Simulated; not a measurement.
# NaGeH (singlet): from Hartree-Fock to the top rungs at distance Ge1–Na2 = 3.127 Å, 6-31G

Aim: climb from Hartree-Fock through coupled cluster and multireference methods for NaGeH (singlet) at one geometry and basis, and see what each rung misses.

Method: 6-31G, core rule «outside noble gas», up to 19 orbitals frozen; program: unnamed code, Gaussian basis.

Plan: UHF; CCSD(T) on RHF; CCSD(T) on UHF; BCCD(T) on RHF; CISD; CCSDT(Q) on RHF; CCSDT(Q) on UHF; CCSDTQ on RHF; CASSCF and MRCISD+Q, 2 electrons in 2 orbitals; CASSCF and NEVPT2, 2 electrons in 2 orbitals; Full CI.

38 further runs of the same task are left out: 23 for a known fault of the program, 14 that didn't finish, 1 set aside as unsound or not needed. Runs told in other sessions of the task aren't counted.

## 1. The system

The geometry derives from a PBE0/def2-TZVP stationary point (not a proven minimum). One bond is set to the value named and the two fragments are kept rigid. No spin-orbit coupling is included. The filled d shell of Ge may be among the frozen orbitals whatever the setting's name suggests.

3 atoms, charge 0, spin multiplicity 1.

Atoms are counted from 1 here; the program's logs count them from 0.

Bond lengths: Ge1–H3 1.609 Å.

In the tables R marks a restricted determinant and U an unrestricted one; 'pair' is the active space of 2 electrons in 2 orbitals; energies count from the table's Hartree-Fock row.

## 2. UHF

in.yaml

```yaml
crystal:
  periodic: [false, false, false]
  atoms:
    - {symbol: Ge, position_ang: [0.000000, -0.027691, 0.744804]}
    - {symbol: Na, position_ang: [0.000000, 0.018286, -2.381858]}
    - {symbol: H, position_ang: [0.000000, 1.578576, 0.650674]}
basis:
  gaussian: {orbitals: 6-31G}
magnetization: {spin_polarized: true, initial_magnetization: 0}
hamiltonian: {xc: hf}
output: {orbitals: {seedname: orbitals}}
```

Started as:

```
dft run in.yaml --threads 1 --pin off --events-out ev --progress --plain --max-ram 2393MiB
```

Standard output:

```text
Functional definition: HF
  name "HF"
  cite "Fock, Z. Phys. 61, 126 (1930) doi:10.1007/BF01340294"
  parent pbe
  exchange = exact_x
  correlation = 0
414 factors; integrals over basis functions are off by at most 4.0e-4 eV
mean field evaluation 1: about -60882.5008 eV, gradient 3.0e0 eV
mean field evaluation 2: about -60882.5203 eV, gradient 3.0e0 eV
mean field evaluation 4: about -60882.6470 eV, gradient 2.2e-1 eV
mean field evaluation 8: about -60882.6484 eV, gradient 6.6e-6 eV
mean field evaluation 16: about -60882.6885 eV, gradient 4.0e-1 eV
mean field evaluation 32: about -60882.9059 eV, gradient 6.6e-3 eV
mean field evaluation 64: about -60876.9006 eV, gradient 1.1e1 eV
mean field evaluation 96: about -60882.9058 eV, gradient 9.2e-3 eV
mean field evaluation 128: about -60882.9021 eV, gradient 5.9e-2 eV
mean field evaluation 160: about -60882.9048 eV, gradient 6.6e-2 eV
mean field evaluation 192: about -60882.1149 eV, gradient 1.6e0 eV
mean field evaluation 224: about -60880.6613 eV, gradient 5.1e0 eV
mean field evaluation 256: about -60882.8644 eV, gradient 1.5e-1 eV
mean field evaluation 288: about -60882.8267 eV, gradient 7.3e-1 eV
mean field evaluation 320: about -60882.6484 eV, gradient 1.3e-3 eV
mean field evaluation 352: about -60878.9203 eV, gradient 7.5e0 eV
mean field -60882.90593423 eV, -2237.4055251671 hartree, gradient 7.1e-6 eV, S^2 0.788563; 10 other end points of the search recorded, 0 dependent functions left out
reference -60882.90593423 eV, -2237.4055251671 hartree; 22, 22 occupied and 22, 22 virtual orbitals, 414 factors
Total energy: -60882.90593423 eV, -2237.4055251671 hartree
```

It took 2.6 s on 1 thread of INTEL XEON PLATINUM 8581C at 2.10GHz, shared host.

From the report: ⟨S²⟩ of the determinant 0.789 (pure singlet: 0.00). The determinant of HF (⟨S²⟩ 0.79) is far from a pure spin state, so its energy mixes those of several spin states; that is harmless only where they are near-degenerate.

The unrestricted solution breaks the spin symmetry, so the restricted determinant is unstable here.

## 3. CCSD(T) on RHF

in.yaml, as its differences from that of step 2:

```diff
@@ -8,4 +8,3 @@
   gaussian: {orbitals: 6-31G}
-magnetization: {spin_polarized: true, initial_magnetization: 0}
-hamiltonian: {xc: hf}
-output: {orbitals: {seedname: orbitals}}
+magnetization: {spin_polarized: false}
+correlation: {method: ccsd_t, electrons: outside_noble_gas}
```

The command is unchanged.

Standard output, cut to the lines that bear on the results:

```text
Functional definition: HF
  name "HF"
  cite "Fock, Z. Phys. 61, 126 (1930) doi:10.1007/BF01340294"
  parent pbe
[...]
414 factors; integrals over basis functions are off by at most 4.0e-4 eV
[...]
mean field -60882.64843177 eV, -2237.3960621261 hartree, gradient 8.8e-6 eV, S^2 0.000000; 6 other end points of the search recorded, 0 dependent functions left out; unrestricted orbitals would lower it
determinant -60882.64843177 eV, -2237.3960621261 hartree, with singles and doubles -60884.50354932 eV, -2237.4642364386 hartree
determinant -60880.98641677 eV, -2237.3349842016 hartree, with singles and doubles -60882.62751421 eV, -2237.3952934200 hartree
19 core orbitals not correlated: weight in the atoms' cores, before any rotation towards them, 0.999 or more for the frozen orbitals, at most 0.000 for the correlated occupied ones
reference -60882.64843177 eV, -2237.3960621261 hartree; 3, 3 occupied and 22, 22 virtual orbitals, 414 factors
second order -1.30118295 eV of doubles, -0.00000000 eV of singles
cycle   1  -1.85275689 eV  change   -7.4e-2 eV  update   1.8e-2
[...]
cycle  11  -1.86083889 eV  change    2.4e-6 eV  update   5.8e-6
perturbative correction -0.04027143 eV, -0.0014799476 hartree
Total energy: -60884.54954208 eV, -2237.4659266417 hartree
```

It took 1.4 s on 1 thread of INTEL XEON PLATINUM 8581C at 2.10GHz, shared host.

From the report: correlation -1.9011 eV; T1 0.044; largest double amplitude 0.14.

## 4. CCSD(T) on UHF

in.yaml, as its differences from that of step 3:

```diff
@@ -8,3 +8,3 @@
   gaussian: {orbitals: 6-31G}
-magnetization: {spin_polarized: false}
+magnetization: {spin_polarized: true, initial_magnetization: 0}
 correlation: {method: ccsd_t, electrons: outside_noble_gas}
```

Same command.

Standard output, cut to the lines that bear on the results:

```text
Functional definition: HF
  name "HF"
  cite "Fock, Z. Phys. 61, 126 (1930) doi:10.1007/BF01340294"
  parent pbe
[...]
414 factors; integrals over basis functions are off by at most 4.0e-4 eV
[...]
mean field -60882.90593423 eV, -2237.4055251671 hartree, gradient 1.2e-8 eV, S^2 0.788553; 33 other end points of the search recorded, 0 dependent functions left out
determinant -60882.90593423 eV, -2237.4055251671 hartree, with singles and doubles -60884.51262856 eV, -2237.4645700947 hartree
determinant -60882.83471511 eV, -2237.4029079128 hartree, with singles and doubles -60884.32655344 eV, -2237.4577319603 hartree
determinant -60882.73513635 eV, -2237.3992484606 hartree, with singles and doubles -60884.48367421 eV, -2237.4635060419 hartree
determinant -60881.25353457 eV, -2237.3448005996 hartree, with singles and doubles -60883.04622071 eV, -2237.4106806001 hartree
[...]
determinant -60882.64843177 eV, -2237.3960621261 hartree, with singles and doubles -60884.50612344 eV, -2237.4643310361 hartree
determinant -60882.64843177 eV, -2237.3960621261 hartree, with singles and doubles -60884.50927196 eV, -2237.4644467419 hartree
determinant -60880.98641677 eV, -2237.3349842016 hartree, with singles and doubles -60882.66910999 eV, -2237.3968220367 hartree
19 core orbitals not correlated: weight in the atoms' cores, before any rotation towards them, 0.999 or more for the frozen orbitals, at most 0.000 for the correlated occupied ones
reference -60882.90593423 eV, -2237.4055251671 hartree; 3, 3 occupied and 22, 22 virtual orbitals, 414 factors
second order -1.10379385 eV of doubles, -0.00000000 eV of singles
cycle   1  -1.61803585 eV  change    3.8e-8 eV  update   7.8e-6
[...]
cycle   7  -1.61804073 eV  change   -9.1e-7 eV  update   4.3e-6
perturbative correction -0.04177243 eV, -0.0015351083 hartree
Total energy: -60884.56574738 eV, -2237.4665221754 hartree
```

Run time: 18 s. Hardware: 1 thread of INTEL XEON PLATINUM 8581C at 2.10GHz, shared host.

From the report: ⟨S²⟩ of the determinant 0.789 (pure singlet: 0.00); correlation -1.6598 eV; T1 0.073; largest double amplitude 0.10. The determinant of CCSD(T) (⟨S²⟩ 0.79) is far from a pure spin state, so its energy mixes those of several spin states; high orders of coupled cluster remove much of that, low ones don't.

## 5. BCCD(T) on RHF

in.yaml, as its differences from that of step 4:

```diff
@@ -8,3 +8,3 @@
   gaussian: {orbitals: 6-31G}
-magnetization: {spin_polarized: true, initial_magnetization: 0}
-correlation: {method: ccsd_t, electrons: outside_noble_gas}
+magnetization: {spin_polarized: false}
+correlation: {method: bccd_t, electrons: outside_noble_gas}
```

Same command.

Standard output, cut to the lines that bear on the results:

```text
Functional definition: HF
  name "HF"
  cite "Fock, Z. Phys. 61, 126 (1930) doi:10.1007/BF01340294"
  parent pbe
[...]
414 factors; integrals over basis functions are off by at most 4.0e-4 eV
[...]
mean field -60882.64843177 eV, -2237.3960621261 hartree, gradient 8.8e-6 eV, S^2 0.000000; 6 other end points of the search recorded, 0 dependent functions left out; unrestricted orbitals would lower it
determinant -60882.64843177 eV, -2237.3960621261 hartree, with singles and doubles -60884.50354932 eV, -2237.4642364386 hartree
determinant -60880.98641677 eV, -2237.3349842016 hartree, with singles and doubles -60882.62751421 eV, -2237.3952934200 hartree
19 core orbitals not correlated: weight in the atoms' cores, before any rotation towards them, 0.999 or more for the frozen orbitals, at most 0.000 for the correlated occupied ones
reference -60882.64843177 eV, -2237.3960621261 hartree; 3, 3 occupied and 22, 22 virtual orbitals, 414 factors
second order -1.30118295 eV of doubles, -0.00000000 eV of singles
cycle   1  -1.85938139 eV  change   -8.1e-2 eV  update   2.7e-2
[...]
cycle  12  -1.86025901 eV  change   -1.5e-6 eV  update   2.6e-6
perturbative correction -0.03853654 eV, -0.0014161916 hartree
Total energy: -60884.54722731 eV, -2237.4658415753 hartree
```

Run time: 1.3 s. Hardware: 1 thread of INTEL XEON PLATINUM 8581C at 2.10GHz, shared host.

From the report: correlation -1.8988 eV; largest double amplitude 0.15.

## 6. CISD

in.yaml, as its differences from that of step 5:

```diff
@@ -8,3 +8,2 @@
   gaussian: {orbitals: 6-31G}
-magnetization: {spin_polarized: false}
-correlation: {method: bccd_t, electrons: outside_noble_gas}
+correlation: {active_space: {ras: {orbitals: [3, 0, 22], electrons: 6, max_holes: 2, max_particles: 2}, fixed_orbitals: true}}
```

The command is unchanged.

Standard output:

```text
Functional definition: HF
  name "HF"
  cite "Fock, Z. Phys. 61, 126 (1930) doi:10.1007/BF01340294"
  parent pbe
  exchange = exact_x
  correlation = 0
414 factors; integrals over basis functions are off by at most 4.0e-4 eV
mean field evaluation 1: about -60882.5008 eV, gradient 4.2e0 eV
mean field evaluation 2: about -60882.5203 eV, gradient 4.3e0 eV
mean field evaluation 4: about -60882.6470 eV, gradient 3.1e-1 eV
mean field evaluation 8: about -60882.6484 eV, gradient 9.1e-4 eV
mean field evaluation 16: about -60880.9799 eV, gradient 4.1e-1 eV
mean field evaluation 32: about -60881.1242 eV, gradient 1.0e0 eV
mean field -60882.64843177 eV, -2237.3960621261 hartree, gradient 8.8e-6 eV, S^2 0.000000; 6 other end points of the search recorded, 0 dependent functions left out
reference -60882.64843177 eV, -2237.3960621261 hartree; 22, 22 occupied and 22, 22 virtual orbitals, 414 factors
state -60884.40285572 eV, -2237.4605360174 hartree
Total energy: -60884.40285572 eV, -2237.4605360174 hartree
```

It took 0.94 s on 1 thread of INTEL XEON PLATINUM 8581C at 2.10GHz, shared host.

From the report: 3,535 determinants.

## 7. CCSDT(Q) on RHF

in.yaml, as its differences from that of step 6:

```diff
@@ -8,2 +8,3 @@
   gaussian: {orbitals: 6-31G}
-correlation: {active_space: {ras: {orbitals: [3, 0, 22], electrons: 6, max_holes: 2, max_particles: 2}, fixed_orbitals: true}}
+magnetization: {spin_polarized: false}
+correlation: {method: ccsdt_q, electrons: outside_noble_gas}
```

Same command.

Standard output, cut to the lines that bear on the results:

```text
Functional definition: HF
  name "HF"
  cite "Fock, Z. Phys. 61, 126 (1930) doi:10.1007/BF01340294"
  parent pbe
[...]
729 factors; integrals over basis functions are off by at most 2.0e-7 eV
[...]
mean field -60882.64858544 eV, -2237.3960677736 hartree, gradient 2.6e-6 eV, S^2 0.000000; 6 other end points of the search recorded, 0 dependent functions left out; unrestricted orbitals would lower it
determinant -60882.64858544 eV, -2237.3960677736 hartree, with singles and doubles -60884.50378342 eV, -2237.4642450417 hartree
determinant -60880.98656910 eV, -2237.3349897994 hartree, with singles and doubles -60882.62778851 eV, -2237.3953035004 hartree
19 core orbitals not correlated: weight in the atoms' cores, before any rotation towards them, 0.999 or more for the frozen orbitals, at most 0.000 for the correlated occupied ones
reference -60882.64858544 eV, -2237.3960677736 hartree; 3, 3 occupied and 22, 22 virtual orbitals, 729 factors
second order -1.30126831 eV of doubles, -0.00000000 eV of singles
cycle   1  -1.61381391 eV  change   -3.1e-1 eV  update   8.6e-2
[...]
cycle  20  -1.90945399 eV  change   -2.3e-7 eV  update   3.2e-7
perturbative correction -0.00477446 eV, -0.0001754582 hartree
Total energy: -60884.56281389 eV, -2237.4664143717 hartree
```

Wall time 2.3 s (1 thread of INTEL XEON PLATINUM 8581C at 2.10GHz, shared host).

From the report: correlation -1.9142 eV; T1 0.045; largest double amplitude 0.15.

[end of part 1 of 2]

Hardware used for the timed runs behind this: one thread of Intel Xeon Platinum 8581C. The machines were shared, and the program was a development build.
